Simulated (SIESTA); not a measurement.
Crystal: MoPd.

```
Pd Mo
1.0
     1.38767    0.80117    4.64477
    -1.38767    0.80117    4.64477
     0.00000   -1.60234    4.64477
Pd Mo
1 1
Direct
  0.50000 0.50000 0.50000
  0.00000 0.00000 0.00000
```

The cell comes from a database or a generator and needn't be the stable form of this composition.

* Program: SIESTA 5.4.2
* Task: single point
* Functional: PBEsol
* Potentials or basis: PseudoDojo 0.4 standard (PBEsol files)
* Basis: DZP (energy shift 0.003 Ry; two zetas on semicore shells)
* Grid cutoff: 800 Ry
* Energy shift: 0.003 Ry
* k mesh: 11 × 11 × 11
* Occupations: fermi-dirac, width 0.05 eV
* Spin: no spin polarisation

On this cell: pressure -8.6 GPa; largest force under 0.003 eV/Å; band gap on the k mesh none (metal or under the smearing width).

The same run follows on a disturbed copy (atoms moved at random, drawn with an rms of 0.05 Å):

```xyz
2
Lattice="1.3877 0.8012 4.6448 -1.3877 0.8012 4.6448 0.0000 -1.6023 4.6448" Properties=species:S:1:pos:R:3 pbc="T T T"
Pd   -0.0636   -0.0094    6.9432
Mo   -0.0742    0.0296    0.0153
```

Task: What changes?

Result: The energy (extrapolated to zero smearing) moves by +3.4 meV/atom; pressure -8.3 GPa; largest force 0.290 eV/Å; band gap on the k mesh none (metal or under the smearing width).

Forces in eV/Å, atoms in the order of the input:
```
Pd  -0.015  0.058  0.284
Mo   0.016 -0.057 -0.284
```

Stress tensor (GPa, compression positive):
```
-8.35  0.03 -0.03
 0.03 -8.16  0.18
-0.03  0.18 -8.33
```

Caveats: the basis of atomic orbitals isn't converged, which shifts pressures, moduli and gaps.

Cost: of two timed runs behind this (PBEsol single point; inputs of 2 atoms), the shorter needed 5.7 min of wall time and the longer 6 min, on one thread of Arm Neoverse V1. Launch command of the longer: `siesta MoPd.fdf > MoPd.out 2>&1`. The hosts were shared, so the times are rough.
